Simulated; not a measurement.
# W: single points about a listed cell, part 2 of 2

How do energy, forces, pressure and gap of W change under random distortions, further strains and shifts, swapped elements, distortions that keep the symmetry, other functionals? Each case is one self-consistent run.

DFT PBE, scalar-relativistic, plane waves, PAW.

## Step 6: Substitution of an element, cell strained: W → Cr, first probe

The COD cell was measured well above room temperature, so it is larger than a cold one.

What differs from the listed cell: Cr takes all sites of W, and lengths are scaled by 0.915 as a first guess of the size; strain xx, yy, zz, yz, xz, xy = +3.4, +3.4, +3.4, +0.0, +0.0, +0.0 %.

Input file input.yaml:

```yaml
crystal:
  lattice:
    - [-1.5104772795, 1.5104772795, 1.5104772795]
    - [1.5104772795, -1.5104772795, 1.5104772795]
    - [1.5104772795, 1.5104772795, -1.5104772795]
  atoms:
    - { symbol: Cr, position: [0.0, 0.0, 0.0], spin: 3.0 }
basis:
  ecutwfc: 420
kpoints:
  mp_grid: { grid: [8, 8, 8] }
hamiltonian:
  xc: pbe
scf:
  occupations: { method: gaussian, width: 0.1 }
  lower_state_search: "off"
output:
  forces: true
  stress: true
  eigenvalues: true
  populations: true
magnetization:
  spin_polarized: true
```

Started as:

```
> dft run input.yaml --threads 1 --pin off --max-ram 1331MiB --backend cpu --events-out ev --progress --plain --runs-dir out
```

The log of the run (excerpt; [...] marks lines left out):

```text
Warning: RAYON_NUM_THREADS=1 ignored (pool sized by the plan → 1); use --threads N
[...]
Pseudopotentials: kind: paw
Pseudopotential: Cr, paw, valence charge 14, recommended cutoff 420 eV (normal), Cr.paw
Functional definition: PBE
[...]
Crystal: 1 atoms, lattice volume = 13.785 Å³
Basis set: ecut = 420 eV, 249 PW (Γ), exchange–correlation on 36×36×36 points (8 copies of the dense FFT grid, shifted against one another)
Bands: 13, of which v1, the nominal top of the filled ones, is band 7 counted from 1 (6 counted from 0)
Symmetry: 48 space group operations
Space group: Im-3m (ITA 229), of the structure as read, at distance tolerance 2.4e-5 Å
Magnetic group: BNS 229.140 (UNI 1642), of the structure as read, at distance tolerance 2.4e-5 Å
k-points: 29 of 512
[...]
Starting moments: Σ|m| = 3 μB on 1 of 1 site
[...]
SCF iter   1: F=—  HF=-3378.145521 eV  |F-HF|=—  |Δ(HF+E_count)|=         —  Δρ=2.47e-1 (↑2.47e-1 ↓7.60e-2)  dr2=6.40e0  dr2_m=2.57e0  M=0.993 μB ∫|m|=0.994 μB  β_m=0.30  ethr=3.10e-3  ⟨swp⟩=3.9  Hψ=3452  notcnv=0
[...]
WARN: the starting moments were not kept: the SCF closed with an absolute magnetisation of 1.2e-6 μB, where they sum to 3 μB in size (1 site). That is at most 0.1 of that sum. Measured as dr2_m measures the in/out step, that magnetisation stands 5.8e-13 eV from none, at or under the [...]
SCF converged after 18 iterations
Magnetization: 0.0000 μB (7.0000 up, 7.0000 down)
Absolute magnetization: 0.0000 μB (∫|ρ↑−ρ↓|, with the PAW one-centre terms)
Spin contamination: 0.0000 ħ² per cell (⟨S²⟩ above its minimum at these occupations)
Per-site moments (μB) at R_I (Å): [(-4.493881728515431e-7, 1.0791921491061216)]
Free energy (F): -3377.484829 eV
[...]
E sigma→0 (E₀):  -3377.484578 eV
Entropy (-TS):   -0.000502 eV (-0.502 meV/atom)
Fermi energy:    15.628565 eV
[...]
--- Forces (eV/Å), atoms counted from 1 ---
  atom   1  Cr     0.00000000    -0.00000000     0.00000000
[...]
--- Stress (GPa, compression-positive) ---
      -31.099682       0.000000       0.000000
       -0.000000     -31.099682       0.000000
        0.000000      -0.000000     -31.099682
  P = ⅓ Tr σ = -31.0997 GPa (-310.997 kbar)
--- Band table (eV; the first three rows and the last of 58) ---
  k-point 0 ↑: bands = ["-56.1322", "-27.1414", "-27.1414", "-27.1414", "8.5296", "15.0224", "15.0224", "15.0224", "16.6657", "16.6657", "36.6373", "36.6373", "36.6373"]
[...]
--- Löwdin populations: 1 site ---
  site symbol       q [e]    m [muB]
     0     Cr     13.8883    -0.0000
  spilling = 0.007977 (of n_electrons = 14.000000)
```

Wall time 3.7 s (1 thread of an x86-64 CPU, shared host); peak memory 0.28 GiB.

Site by site:

| atom | Löwdin electrons |
| --- | --- |
| Cr1 | 13.89 |

## Step 7: Substitution of an element, cell strained: W → Cr

Input file input.yaml:

```yaml
crystal:
  lattice:
    - [-1.5104772795, 1.5104772795, 1.5104772795]
    - [1.5104772795, -1.5104772795, 1.5104772795]
    - [1.5104772795, 1.5104772795, -1.5104772795]
  atoms:
    - { symbol: Cr, position: [0.0, 0.0, 0.0] }
basis:
  ecutwfc: 420
kpoints:
  mp_grid: { grid: [20, 20, 20] }
hamiltonian:
  xc: pbe
scf:
  occupations: { method: gaussian, width: 0.1 }
output:
  forces: true
  stress: true
  eigenvalues: true
```

Started as:

```
> dft run input.yaml --threads 1 --pin off --max-ram 1331MiB --backend cpu --events-out ev --progress --plain --runs-dir out
```

The log of the run (excerpt; [...] marks lines left out):

```text
Warning: RAYON_NUM_THREADS=1 ignored (pool sized by the plan → 1); use --threads N
[...]
[... 3 set-up lines as earlier in the session ...]
[...]
Crystal: 1 atoms, lattice volume = 13.785 Å³
Basis set: ecut = 420 eV, 249 PW (Γ), exchange–correlation on 36×36×36 points (8 copies of the dense FFT grid, shifted against one another)
Bands: 11, of which v1, the nominal top of the filled ones, is band 7 counted from 1 (6 counted from 0)
[... 2 set-up lines as earlier in the session ...]
k-points: 256 of 8000
[...]
SCF iter   1: F=—  HF=-3377.483876 eV  |F-HF|=—  |Δ(HF+E_count)|=         —  Δρ=4.54e-3  dr2=1.32e-3  ethr=1.77e-3  ⟨swp⟩=3.9  Hψ=13381  notcnv=0
[...]
SCF iter   6: F=-3377.484074 eV  HF=-3377.484074 eV  |F-HF|=2.14e-11  |Δ(HF+E_count)|=   1.54e-8  Δρ=1.81e-6  dr2=1.25e-10  ethr=8.09e-11  ⟨swp⟩=2.1  Hψ=8390  notcnv=0
[...]
SCF converged after 6 iterations
Free energy (F): -3377.484074 eV
[...]
E sigma→0 (E₀):  -3377.482087 eV
Entropy (-TS):   -0.003973 eV (-3.973 meV/atom)
Fermi energy:    15.751896 eV
[...]
--- Forces (eV/Å), atoms counted from 1 ---
  atom   1  Cr     0.00000000     0.00000000    -0.00000000
[...]
--- Stress (GPa, compression-positive) ---
      -31.208963       0.000000       0.000000
        0.000000     -31.208963      -0.000000
        0.000000      -0.000000     -31.208963
  P = ⅓ Tr σ = -31.2090 GPa (-312.090 kbar)
--- Band table (eV; the first three rows and the last of 256) ---
  k-point 0: bands = ["-56.1170", "-27.1269", "-27.1269", "-27.1269", "8.5301", "15.0331", "15.0331", "15.0331", "16.6768", "16.6768", "36.6371"]
[...]
```

Wall time 4.8 s (1 thread of an x86-64 CPU, shared host); peak memory 0.34 GiB.

## Step 8: Functional and cell changed: PBEsol

Against the listed cell: strain xx, yy, zz, yz, xz, xy = -2.2, -2.2, -2.2, +0.0, +0.0, +0.0 %.

Input file input.yaml:

```yaml
crystal:
  lattice:
    - [-1.561903832, 1.561903832, 1.561903832]
    - [1.561903832, -1.561903832, 1.561903832]
    - [1.561903832, 1.561903832, -1.561903832]
  atoms:
    - { symbol: W, position: [0.0, 0.0, 0.0] }
basis:
  ecutwfc: 420
kpoints:
  mp_grid: { grid: [18, 18, 18] }
hamiltonian:
  xc: pbesol
scf:
  occupations: { method: gaussian, width: 0.1 }
output:
  forces: true
  stress: true
  eigenvalues: true
```

Started as:

```
> dft run input.yaml --threads 1 --pin off --max-ram 1331MiB --backend cpu --events-out ev --progress --plain --runs-dir out
```

The log of the run (excerpt; [...] marks lines left out):

```text
Warning: RAYON_NUM_THREADS=1 ignored (pool sized by the plan → 1); use --threads N
[...]
[... 2 set-up lines as earlier in the session ...]
Functional definition: PBEsol
[...]
Crystal: 1 atoms, lattice volume = 15.241 Å³
Basis set: ecut = 420 eV, 321 PW (Γ), exchange–correlation on 40×40×40 points (8 copies of the dense FFT grid, shifted against one another)
Bands: 11, of which v1, the nominal top of the filled ones, is band 7 counted from 1 (6 counted from 0)
[... 2 set-up lines as earlier in the session ...]
k-points: 195 of 5832
[...]
SCF iter   1: F=—  HF=-10256.548830 eV  |F-HF|=—  |Δ(HF+E_count)|=         —  Δρ=1.98e-3  dr2=1.10e-4  ethr=1.77e-3  ⟨swp⟩=5.0  Hψ=11272  notcnv=0
[...]
SCF iter   6: F=-10256.548656 eV  HF=-10256.548656 eV  |F-HF|=1.10e-9  |Δ(HF+E_count)|=   1.27e-8  Δρ=3.28e-6  dr2=1.30e-9  ethr=1.97e-10  ⟨swp⟩=2.2  Hψ=7401  notcnv=0
[...]
SCF converged after 6 iterations
Free energy (F): -10256.548656 eV
[...]
E sigma→0 (E₀):  -10256.546914 eV
Entropy (-TS):   -0.003483 eV (-3.483 meV/atom)
Fermi energy:    23.457107 eV
[...]
--- Forces (eV/Å), atoms counted from 1 ---
  atom   1  W     -0.00000000     0.00000000     0.00000000
[...]
--- Stress (GPa, compression-positive) ---
       10.132129       0.000000       0.000000
        0.000000      10.132129      -0.000000
       -0.000000       0.000000      10.132129
  P = ⅓ Tr σ = 10.1321 GPa (101.321 kbar)
--- Band table (eV; the first three rows and the last of 195) ---
  k-point 0: bands = ["-50.5670", "-14.0933", "-14.0933", "-14.0933", "13.6115", "22.1540", "22.1540", "22.1540", "25.7840", "25.7840", "38.0799"]
[...]
```

It took 4.5 s on 1 thread of an x86-64 CPU, shared host; peak memory 0.32 GiB.

## Step 9: A random distortion, cell strained

Against the listed cell: strain xx, yy, zz, yz, xz, xy = +1.9, +2.3, +1.0, -0.1, +0.8, -2.0 %.

Input file input.yaml:

```yaml
crystal:
  lattice:
    - [-1.646896165, 1.66422687, 1.599520247]
    - [1.671877937, -1.666910334, 1.627185483]
    - [1.583004165, 1.603018334, -1.602203711]
  atoms:
    - { symbol: W, position: [0.0, 0.0, 0.0] }
basis:
  ecutwfc: 420
kpoints:
  mp_grid: { grid: [16, 16, 16] }
hamiltonian:
  xc: pbe
scf:
  occupations: { method: gaussian, width: 0.1 }
output:
  forces: true
  stress: true
  eigenvalues: true
```

Started as:

```
> dft run input.yaml --threads 1 --pin off --max-ram 1331MiB --backend cpu --events-out ev --progress --plain --runs-dir out
```

The log of the run (excerpt; [...] marks lines left out):

```text
Warning: RAYON_NUM_THREADS=1 ignored (pool sized by the plan → 1); use --threads N
[...]
[... 3 set-up lines as earlier in the session ...]
[...]
Crystal: 1 atoms, lattice volume = 17.150 Å³
Basis set: ecut = 420 eV, 333 PW (Γ), exchange–correlation on 40×40×40 points (8 copies of the dense FFT grid, shifted against one another)
Bands: 11, of which v1, the nominal top of the filled ones, is band 7 counted from 1 (6 counted from 0)
Symmetry: 2 space group operations
Space group: P-1 (ITA 2), of the structure as read, at distance tolerance 2.6e-5 Å
k-points: 2052 of 4096
[...]
SCF iter   1: F=—  HF=-10384.761066 eV  |F-HF|=—  |Δ(HF+E_count)|=         —  Δρ=1.64e-3  dr2=1.28e-4  ethr=1.77e-3  ⟨swp⟩=5.0  Hψ=118323  notcnv=0
[...]
SCF iter   6: F=-10384.760979 eV  HF=-10384.760979 eV  |F-HF|=2.55e-10  |Δ(HF+E_count)|=  6.84e-10  Δρ=1.87e-6  dr2=3.55e-10  ethr=2.44e-11  ⟨swp⟩=1.7  Hψ=70054  notcnv=0
[...]
SCF converged after 6 iterations
Free energy (F): -10384.760979 eV
[...]
E sigma→0 (E₀):  -10384.759877 eV
Entropy (-TS):   -0.002205 eV (-2.205 meV/atom)
Fermi energy:    20.689457 eV
[...]
--- Forces (eV/Å), atoms counted from 1 ---
  atom   1  W      0.00000000     0.00000000     0.00000000
[...]
--- Stress (GPa, compression-positive) ---
      -16.547476       4.279347      -1.588842
        4.279347     -17.510519      -0.028733
       -1.588842      -0.028733     -14.045981
  P = ⅓ Tr σ = -16.0347 GPa (-160.347 kbar)
--- Band table (eV; the first three rows and the last of 2052) ---
  k-point 0: bands = ["-53.5366", "-17.2997", "-17.2341", "-17.1791", "11.4899", "19.2513", "19.4502", "19.9387", "22.7108", "22.8481", "34.5844"]
[...]
```

It took 45 s on 1 thread of an x86-64 CPU, shared host; peak memory 0.69 GiB.

## Step 10: Summary of results

The summary covers parts 1 to 2.

| step | case | energy (meV/atom) | pressure (GPa) | largest force (eV/Å) | gap on the mesh (eV) |
| --- | --- | --- | --- | --- | --- |
| 3 | substitution of an element, cell strained: W → Os | n/a | 0.9 | 0.00 | 0.00 |
| 4 | a change within a subgroup | +0.0 | -27.1 | 0.00 | 0.00 |
| 5 | a distortion that keeps the symmetry | -146.0 | -28.2 | 0.00 | 0.00 |
| 7 | substitution of an element, cell strained: W → Cr | n/a | -31.2 | 0.00 | 0.00 |
| 8 | functional and cell changed: PBEsol | n/a | 10.1 | 0.00 | 0.00 |
| 9 | a random distortion, cell strained | -291.5* | -16.0 | 0.00 | 0.00 |

Energies are counted from step 4, with the smearing taken to zero; a star marks another k mesh, which can shift energies by itself, so starred rows don't rank against the others. Other atoms or functionals have another zero of energy (n/a). A gap of 0.00 means none on the mesh at this level.

What this shows: With one atom in the cell, moving it shifts the whole crystal, so no force arises from that. The distorted cells of the listed formula and level show no gap on the mesh. Spin-orbit coupling is left out for Os, W. Spin polarisation is off in the runs that give these values; a magnetic solution could lie lower.
